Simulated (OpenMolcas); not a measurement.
# Cr³⁺ among point charges: CASSCF and CASPT2 levels and susceptibility, part 2 of 2

Aim: the splitting of the states of Cr³⁺ in the field of 4 point charges, its lowest levels with spin-orbit coupling and its magnetic susceptibility.

OpenMolcas 26.06; ANO-RCC-VTZP, DKH2, active space 3 electrons in 5 orbitals (3d), orbitals: per spin and parity. Surroundings: 4 point charges of -2 e arranged as a tetrahedron (Td), 1.9 Å from the ion. Earlier steps stand in the parts before.

### Step 5. State interaction with spin-orbit coupling

The input, a.inp:

```
&RASSI
NrOfJobIphs=2 10 40
1 2 3 4 5 6 7 8 9 10
1 2 3 4 5 6 7 8 9 10 11 12 13 14 15 16 17 18 19 20 21 22 23 24 25 26 27
28 29 30 31 32 33 34 35 36 37 38 39 40
IphNames
JOB001
JOB002
EJob
SpinOrbit
DIPRint=1.0
SOCoupling=1000.0
Subsets=2
Property=9
'ANGMOM' 1 'ANGMOM' 2 'ANGMOM' 3 'MLTPL  1' 1 'MLTPL  1' 2 'MLTPL  1' 3
'AMFI' 1 'AMFI' 2 'AMFI' 3
SOProperty=3
'ANGMOM' 1 'ANGMOM' 2 'ANGMOM' 3
```

Output:

```text
SPIN-FREE ENERGIES:
  (Shifted by EMIN (a.u.) =      -1054.4722540616)

 SF State       Relative EMIN(au)   Rel lowest level(eV)    D:o, cm**(-1)      L_eff

     1             0.0000000000        0.0000000000              0.0000         3.0
     2             0.0000000000        0.0000000000              0.0000         3.0
     3             0.0000000000        0.0000000000              0.0000         3.0
     4             0.0071421894        0.1943488754           1567.5294         3.0
     5             0.0071421894        0.1943488754           1567.5294         3.0
     6             0.0071421894        0.1943488754           1567.5294         3.0
     7             0.0158459242        0.4311895646           3477.7784         3.0
    11             0.0811633206        2.2085664650          17813.2899         4.0
    12             0.0811633206        2.2085664650          17813.2899         4.0
    13             0.0833814828        2.2689257348          18300.1202         4.0
    14             0.0833814828        2.2689257348          18300.1202         4.0
    15             0.0833814828        2.2689257348          18300.1202         4.0
    10             0.0846188085        2.3025950816          18571.6818         1.0
     8             0.0846188085        2.3025950816          18571.6818         1.0
     9             0.0846188085        2.3025950816          18571.6818         1.0
    16             0.0849825868        2.3124939938          18651.5219         4.1
    17             0.0849825868        2.3124939938          18651.5219         4.1
    18             0.0849825868        2.3124939938          18651.5219         4.1
    19             0.0876397704        2.3847996419          19234.7063         4.0
    20             0.1079974065        2.9387591407          23702.6910         3.0
    21             0.1079974065        2.9387591407          23702.6910         3.0
    22             0.1079974065        2.9387591407          23702.6910         3.0
    23             0.1107650322        3.0140700732          24310.1146         4.9
    24             0.1107650322        3.0140700732          24310.1146         4.9
    25             0.1107650322        3.0140700732          24310.1146         4.9
    26             0.1112898956        3.0283523349          24425.3088         4.7
    27             0.1112898956        3.0283523349          24425.3088         4.7
    28             0.1112898956        3.0283523349          24425.3088         4.7
    29             0.1129654239        3.0739457813          24793.0448         4.9
    30             0.1129654239        3.0739457813          24793.0448         4.9
    31             0.1183166066        3.2195588818          25967.4936         4.0
    32             0.1183166066        3.2195588818          25967.4936         4.0
    33             0.1183166066        3.2195588818          25967.4936         4.0
    34             0.1223255211        3.3286470029          26847.3487         2.2
    35             0.1223255211        3.3286470029          26847.3487         2.2
    36             0.1241898357        3.3793775882          27256.5184         2.6
    37             0.1241898357        3.3793775882          27256.5184         2.6
    38             0.1241898357        3.3793775882          27256.5184         2.6
    39             0.1889714847        5.1421760590          41474.4469         3.0
    40             0.1889714847        5.1421760590          41474.4469         3.0
Eigenvalues of complex Hamiltonian:
   -----------------------------------
  (Shifted by EMIN (a.u.) =      -1054.4722540616)

 SO State       Relative EMIN(au)   Rel lowest level(eV)    D:o, cm**(-1)     J-value

     1            -0.0013698358        0.0000000000              0.0000         1.9
     2            -0.0013698358        0.0000000000              0.0000         1.9
     3            -0.0013698358        0.0000000000              0.0000         1.9
     4            -0.0013698358        0.0000000000              0.0000         1.8
     5            -0.0010515329        0.0086614625             69.8594         2.2
     6            -0.0010515329        0.0086614625             69.8594         2.2
     7             0.0003788443        0.0475840108            383.7909         2.9
     8             0.0003788443        0.0475840108            383.7909         3.1
     9             0.0003788443        0.0475840108            383.7909         2.6
    10             0.0003788443        0.0475840108            383.7909         2.8
    11             0.0014755291        0.0774263248            624.4854         3.4
    12             0.0014755291        0.0774263248            624.4854         3.4
    13             0.0066554824        0.2183800340           1761.3538         2.6
    14             0.0066554824        0.2183800340           1761.3538         2.6
    15             0.0067886372        0.2220033605           1790.5779         2.7
    16             0.0067886372        0.2220033605           1790.5779         2.7
    17             0.0067886372        0.2220033606           1790.5779         2.5
    18             0.0067886372        0.2220033606           1790.5779         2.5
    19             0.0075236579        0.2420042928           1951.8963         3.0
    20             0.0075236579        0.2420042928           1951.8963         3.0
    21             0.0077989078        0.2494942246           2012.3066         2.8
    22             0.0077989078        0.2494942246           2012.3066         2.8
    23             0.0077989078        0.2494942245           2012.3066         3.6
    24             0.0077989078        0.2494942245           2012.3066         3.6
    25             0.0161067121        0.4755610963           3835.6589         2.8
    26             0.0161067121        0.4755610963           3835.6589         3.3
    27             0.0161067121        0.4755610963           3835.6589         3.3
    28             0.0161067121        0.4755610963           3835.6589         2.8
    29             0.0808093398        2.2362092894          18036.2443         2.6
    30             0.0808093398        2.2362092894          18036.2443         2.6
    31             0.0808093398        2.2362092894          18036.2443         3.5
    32             0.0808093398        2.2362092894          18036.2443         3.5
    33             0.0824287643        2.2802760762          18391.6669         2.8
    34             0.0824287643        2.2802760762          18391.6669         2.8
    35             0.0834521901        2.3081249092          18616.2829         0.4
    36             0.0834521901        2.3081249092          18616.2829         0.4
    37             0.0838479710        2.3188946555          18703.1467         3.2
    38             0.0838479710        2.3188946555          18703.1467         3.2
    39             0.0838479710        2.3188946555          18703.1467         3.7
    40             0.0838479710        2.3188946555          18703.1467         3.7
    41             0.0839461282        2.3215656492          18724.6897         1.4
Weights of the five most important spin-orbit-free states for each spin-orbit state.

 SO State  Total energy (au)           Spin-free states, spin, and weights
 -------------------------------------------------------------------------------------------------------
    1        -0.001370       3 1.5  0.3956    2 1.5  0.3169    1 1.5  0.2454    6 1.5  0.0146    4 1.5  0.0141
    2        -0.001370       2 1.5  0.3637    3 1.5  0.3029    1 1.5  0.2912    5 1.5  0.0198    4 1.5  0.0110
    3        -0.001370       1 1.5  0.3521    2 1.5  0.3050    3 1.5  0.3008    6 1.5  0.0203    4 1.5  0.0115
    4        -0.001370       1 1.5  0.3885    2 1.5  0.2915    3 1.5  0.2779    4 1.5  0.0187    5 1.5  0.0130
    5        -0.001052       1 1.5  0.3303    3 1.5  0.3303    2 1.5  0.3303    4 1.5  0.0030    5 1.5  0.0030
    6        -0.001052       2 1.5  0.3303    1 1.5  0.3303    3 1.5  0.3303    5 1.5  0.0030    4 1.5  0.0030
    7         0.000379       2 1.5  0.5561    1 1.5  0.2557    3 1.5  0.1560    5 1.5  0.0111    6 1.5  0.0108
    8         0.000379       3 1.5  0.4513    2 1.5  0.3662    1 1.5  0.1503    5 1.5  0.0122    6 1.5  0.0115
    9         0.000379       1 1.5  0.4247    2 1.5  0.2898    3 1.5  0.2532    4 1.5  0.0131    6 1.5  0.0093
   10         0.000379       1 1.5  0.4596    3 1.5  0.4299    2 1.5  0.0782    4 1.5  0.0113    6 1.5  0.0108
   11         0.001476       2 1.5  0.3286    3 1.5  0.3286    1 1.5  0.3286    6 1.5  0.0046    5 1.5  0.0046
   12         0.001476       2 1.5  0.3286    1 1.5  0.3286    3 1.5  0.3286    5 1.5  0.0046    6 1.5  0.0046
```

These steps: 12 s of run time, 1 thread of Arm Neoverse V1, shared host.

Spin-free states, with their symmetry labels:

| state | degeneracy | E (cm-1) | free-ion L (%) |
| --- | --- | --- | --- |
| 4T1 | 3 | 0 | F (100) |
| 4T2 | 3 | 1568 | F (100) |
| 4A2 | 1 | 3478 | F (100) |
| 2E | 2 | 17813 | G (84) |
| 2T2 | 3 | 18300 | G (98) |
| 4T1 | 3 | 18572 | P (100) |
| 2T1 | 3 | 18652 | G (93) |
| 2A1 | 1 | 19235 | G (100) |
| 2T1 | 3 | 23703 | P (65) |
| 2T1 | 3 | 24310 | H (95) |
| 2T2 | 3 | 24425 | H (86) |
| 2E | 2 | 24793 | H (89) |
| 2T1 | 3 | 25967 | H (63) |
| 2E | 2 | 26847 | D (94) |
| 2T2 | 3 | 27257 | D (85) |
| 2T1 | 3 | 41474 | F (99) |
| 2T2 | 3 | 41666 | F (100) |
| 2A2 | 1 | 41992 | F (100) |
| 2T2 | 3 | 64558 | D (100) |
| 2E | 2 | 64965 | D (100) |

With spin-orbit coupling:

```
E (cm-1)  Degeneracy  Label  2S+1               g
     0.0           4     Γ8     4                
    69.9           2     Γ7     4  1.39 1.39 1.39
   383.8           4     Γ8     4                
   624.5           2     Γ6     4  3.72 3.72 3.72
    1761           2     Γ7     4  3.39 3.39 3.39
    1791           4     Γ8     4                
    1952           2     Γ6     4  1.72 1.72 1.72
    2012           4     Γ8     4                
    3836           4     Γ8     4                
   18036           4     Γ8     2                
   18392           2     Γ7     2  2.56 2.56 2.56
   18616           2     Γ6     4  2.65 2.65 2.65
   18703           4     Γ8     2                
   18725           4     Γ8     4                
   18804           2     Γ6     2  0.87 0.87 0.87
   19005           2     Γ7     4  2.66 2.66 2.66
   19007           4     Γ8     4                
   19052           4     Γ8     2                
   19536           2     Γ6     2  2.79 2.79 2.79
   23869           2     Γ6     2  1.50 1.50 1.50
   24028           4     Γ8     2                
   24484           4     Γ8     2                
   24737           4     Γ8     2                
   24737           2     Γ6     2  3.78 3.78 3.78
```

Principal g values are given for doublets only; a zero marks a field direction without first-order Zeeman splitting.

Powder χT (cm³ K/mol): 0.17 at 2 K, 0.18 at 5 K, 0.20 at 10 K, 0.24 at 20 K, 0.37 at 50 K, 0.55 at 100 K, 0.74 at 150 K, 0.91 at 200 K, 1.07 at 250 K, 1.21 at 300 K.

A ligand-field fit to the states below 45000 cm-1 gives 10Dq = -1963 cm-1, B = 1142 cm-1 and C = 4337 cm-1 (C/B = 3.80), with a deviation of 64 cm-1.

Orbitals of the lowest block (energies include the constant potential of the surroundings):

| shell | space | energy (hartree) | mean occupation | ⟨r²⟩ (bohr²) |
| --- | --- | --- | --- | --- |
| 1s | inactive | -221.3323 | 2.000 | 0.00539 |
| 2s | inactive | -25.9150 | 2.000 | 0.100 |
| 2p | inactive | -21.5497 | 6.000 | 0.0824 |
| 3s | inactive | -2.6218 | 2.000 | 0.909 |
| 3p | inactive | -1.3134 | 6.000 | 1.04 |
| 3d | RAS2 |  | 3.000 | 1.51 |

### Step 6. CASPT2: IPEA 0.25, imaginary shift 0.1 (closed shells correlated: 3s 3p)

The input, a.inp:

```
>>> COPY JOB001 $Project.JobIph
&CASPT2
Multistate=10 1 2 3 4 5 6 7 8 9 10
NoMult
Frozen=5
IPEA=0.25
Imaginary=0.1
MaxIter=60
WThr=0.0 0.3 0.05
PrWF=0.5
NoMix
>>> COPY JOB002 $Project.JobIph
&CASPT2
Multistate=40 1 2 3 4 5 6 7 8 9 10 11 12 13 14 15 16 17 18 19 20 21 22
23 24 25 26 27 28 29 30 31 32 33 34 35 36 37 38 39 40
NoMult
Frozen=5
IPEA=0.25
Imaginary=0.1
MaxIter=60
WThr=0.0 0.3 0.05
PrWF=0.5
NoMix
```

Output:

```text
Orbital specifications:
      -----------------------

      Symmetry species                           1
                                                 a
      Frozen orbitals                            5
      Inactive orbitals                          4
      Active orbitals                            5
      Secondary orbitals                        45
      Deleted orbitals                           0
      Number of basis functions                 59
Type of calculation                        SS-CASPT2
      Fock operator                              state-specific
      IPEA shift                                 0.25
      Real shift                                 0.00
      Imaginary shift                            0.10
      The input orbitals will be transformed to quasi-canonical
Reference energy:       -1054.4722540616
      E2 (Non-variational):      -0.3360162457
      Shift correction:          -0.0000827061
      E2 (Variational):          -0.3360989518
      Total energy:           -1054.8083530134
      Residual norm:              0.0000001144
      Reference weight:           0.95649
      Contributions to the CASPT2 correlation energy
      Active & Virtual Only:         -0.0207707503
      One Inactive Excited:          -0.1532799952
      Two Inactive Excited:          -0.1619655002
Reference energy:       -1054.4722540616
      E2 (Non-variational):      -0.3350950490
      Shift correction:          -0.0000782176
      E2 (Variational):          -0.3351732666
      Total energy:           -1054.8074273282
      Residual norm:              0.0000000646
      Reference weight:           0.95689
      Contributions to the CASPT2 correlation energy
      Active & Virtual Only:         -0.0204918646
      One Inactive Excited:          -0.1529040123
      Two Inactive Excited:          -0.1616991721
::    CASPT2 Root  1     Total energy:  -1054.80835301
::    CASPT2 Root  2     Total energy:  -1054.80742733
::    CASPT2 Root  3     Total energy:  -1054.80749164
::    CASPT2 Root  4     Total energy:  -1054.80051353
::    CASPT2 Root  5     Total energy:  -1054.80017737
::    CASPT2 Root  6     Total energy:  -1054.80066511
::    CASPT2 Root  7     Total energy:  -1054.79086984
::    CASPT2 Root  8     Total energy:  -1054.73918323
::    CASPT2 Root  9     Total energy:  -1054.73911764
::    CASPT2 Root 10     Total energy:  -1054.73921372
Orbital specifications:
      -----------------------

      Symmetry species                           1
                                                 a
      Frozen orbitals                            5
      Inactive orbitals                          4
      Active orbitals                            5
      Secondary orbitals                        45
      Deleted orbitals                           0
      Number of basis functions                 59
Type of calculation                        SS-CASPT2
      Fock operator                              state-specific
      IPEA shift                                 0.25
      Real shift                                 0.00
      Imaginary shift                            0.10
      The input orbitals will be transformed to quasi-canonical
Reference energy:       -1054.3910907410
      E2 (Non-variational):      -0.3475760807
      Shift correction:          -0.0001068724
      E2 (Variational):          -0.3476829531
      Total energy:           -1054.7387736942
      Residual norm:              0.0000002563
      Reference weight:           0.95322
      Contributions to the CASPT2 correlation energy
      Active & Virtual Only:         -0.0273860685
      One Inactive Excited:          -0.1562048454
      Two Inactive Excited:          -0.1639851668
Reference energy:       -1054.3910907410
      E2 (Non-variational):      -0.3475945395
      Shift correction:          -0.0001071870
      E2 (Variational):          -0.3477017265
      Total energy:           -1054.7387924675
      Residual norm:              0.0000002550
      Reference weight:           0.95322
      Contributions to the CASPT2 correlation energy
      Active & Virtual Only:         -0.0273920371
      One Inactive Excited:          -0.1562155964
      Two Inactive Excited:          -0.1639869060
::    CASPT2 Root  1     Total energy:  -1054.73877369
::    CASPT2 Root  2     Total energy:  -1054.73879247
::    CASPT2 Root  3     Total energy:  -1054.74003667
::    CASPT2 Root  4     Total energy:  -1054.74013982
::    CASPT2 Root  5     Total energy:  -1054.74014251
::    CASPT2 Root  6     Total energy:  -1054.73800395
::    CASPT2 Root  7     Total energy:  -1054.73791291
::    CASPT2 Root  8     Total energy:  -1054.73806617
::    CASPT2 Root  9     Total energy:  -1054.73616074
::    CASPT2 Root 10     Total energy:  -1054.71827509
::    CASPT2 Root 11     Total energy:  -1054.71828355
::    CASPT2 Root 12     Total energy:  -1054.71829259
::    CASPT2 Root 13     Total energy:  -1054.71134826
::    CASPT2 Root 14     Total energy:  -1054.71141071
::    CASPT2 Root 15     Total energy:  -1054.71137055
::    CASPT2 Root 16     Total energy:  -1054.71211302
::    CASPT2 Root 17     Total energy:  -1054.71208083
::    CASPT2 Root 18     Total energy:  -1054.71203038
::    CASPT2 Root 19     Total energy:  -1054.70895128
::    CASPT2 Root 20     Total energy:  -1054.70879929
::    CASPT2 Root 21     Total energy:  -1054.70411466
::    CASPT2 Root 22     Total energy:  -1054.70406790
::    CASPT2 Root 23     Total energy:  -1054.70405005
::    CASPT2 Root 24     Total energy:  -1054.71000093
::    CASPT2 Root 25     Total energy:  -1054.71017446
::    CASPT2 Root 26     Total energy:  -1054.70693912
::    CASPT2 Root 27     Total energy:  -1054.70698447
::    CASPT2 Root 28     Total energy:  -1054.70698400
::    CASPT2 Root 29     Total energy:  -1054.64825771
::    CASPT2 Root 30     Total energy:  -1054.64853177
```

Time for this run: 14 s (1 thread of Arm Neoverse V1, shared host).

SS-CASPT2: lowest energy less the reference's lowest, -0.3355 hartree; reference weights 0.944 to 0.957.

Spin-free states, with their symmetry labels:

| state | degeneracy | E (cm-1) | free-ion L (%) |
| --- | --- | --- | --- |
| 4T1 | 3 | 0 | F (100) |
| 4T2 | 3 | 1603 | F (100) |
| 4A2 | 1 | 3706 | F (100) |
| 2T2 | 3 | 14848 | G (98) |
| 4T1 | 3 | 15053 | P (100) |
| 2E | 2 | 15138 | G (84) |
| 2T1 | 3 | 15311 | G (93) |
| 2A1 | 1 | 15714 | G (100) |
| 2T1 | 3 | 19637 | P (65) |
| 2T2 | 3 | 21000 | H (86) |
| 2T1 | 3 | 21153 | H (95) |
| 2E | 2 | 21436 | D (94) |
| 2E | 2 | 21702 | H (89) |
| 2T2 | 3 | 22120 | D (85) |
| 2T1 | 3 | 22755 | H (63) |
| 2T1 | 3 | 34966 | F (99) |
| 2T2 | 3 | 35090 | F (100) |
| 2A2 | 1 | 35471 | F (100) |
| 2T2 | 3 | 54522 | D (100) |
| 2E | 2 | 55040 | D (100) |

With spin-orbit coupling:

```csv
E (cm-1),Degeneracy,Label,2S+1,g
0,4,Γ8,4,
70,2,Γ7,4,1.39 1.39 1.39
380,4,Γ8,4,
620,2,Γ6,4,3.74 3.74 3.74
1800,2,Γ7,4,3.38 3.38 3.38
1830,4,Γ8,4,
1990,2,Γ6,4,1.74 1.74 1.74
2050,4,Γ8,4,
4060,4,Γ8,4,
14940,2,Γ7,2,2.56 2.56 2.56
15080,4,Γ8,2,
15100,2,Γ6,4,2.66 2.66 2.66
15200,4,Γ8,4,
15460,2,Γ6,2,1.12 1.12 1.12
15470,4,Γ8,4,
15490,2,Γ7,4,2.66 2.66 2.66
15560,4,Γ8,2,
15700,4,Γ8,2,
16020,2,Γ6,2,3.03 3.03 3.03
19810,2,Γ6,2,1.53 1.53 1.53
19960,4,Γ8,2,
21250,4,Γ8,2,
21370,4,Γ8,2,
21440,2,Γ7,2,3.67 3.67 3.67
```

Powder χT (cm³ K/mol): 0.17 at 2 K, 0.18 at 5 K, 0.20 at 10 K, 0.25 at 20 K, 0.37 at 50 K, 0.56 at 100 K, 0.74 at 150 K, 0.91 at 200 K, 1.07 at 250 K, 1.21 at 300 K.

A ligand-field fit to the states below 45000 cm-1 gives 10Dq = -1879 cm-1, B = 958 cm-1 and C = 3639 cm-1 (C/B = 3.80), with a deviation of 350 cm-1.

### Step 7. The methods side by side

A. CASSCF
B. SS-CASPT2, IPEA 0.25, imaginary shift 0.1 (closed shells correlated: 3s 3p)

| method | ground state | first state of that spin (cm-1) | first gap with spin-orbit (cm-1) | χT at 300 K |
| --- | --- | --- | --- | --- |
| A | 4T1 | 4T2 1568 | 69.9 | 1.21 |
| B | 4T1 | 4T2 1603 | 70.0 | 1.21 |

### Step 8. Outcome

This closing draws on all 2 parts.

| quantity | value |
| --- | --- |
| method | SS-CASPT2, IPEA 0.25, imaginary shift 0.1 (closed shells correlated: 3s 3p) |
| spin-free ground state | 4T1, 3-fold in its orbital part |
| first state of the same spin within the active space | 4T2 at 1600 cm⁻¹ |
| lowest level | 4-fold Γ8 |
| next level | 70.0 cm⁻¹ |
| χT at 300 K | 1.21 cm³ K/mol |
| effective moment at 300 K | 3.11 μB |

Cost by method:

| method | time of its own steps | time with the reference |
| --- | --- | --- |
| A. CASSCF | 12 s | 12 s |
| B. SS-CASPT2, IPEA 0.25, imaginary shift 0.1, +3s 3p | 14 s | 26 s |

Times are of one thread on a shared host.

In words: The spin-free ground state (4T1) comes to 100 % from free-ion F terms and keeps the highest spin of the shell. χT at 300 K is 1.21, against 1.88 cm³ K/mol for the spin alone, so spin-orbit coupling lowers it. A ligand-field fit to the states below 45000 cm-1 gives 10Dq = -1879 cm-1, B = 958 cm-1 and C = 3639 cm-1 (C/B = 3.80), with a deviation of 350 cm-1. CASPT2 does not keep the components of a term degenerate, and the means are used. The field of point charges can differ much from that of real complexes. Point charges carry no covalency, so the field is a model and not that of real ligands.
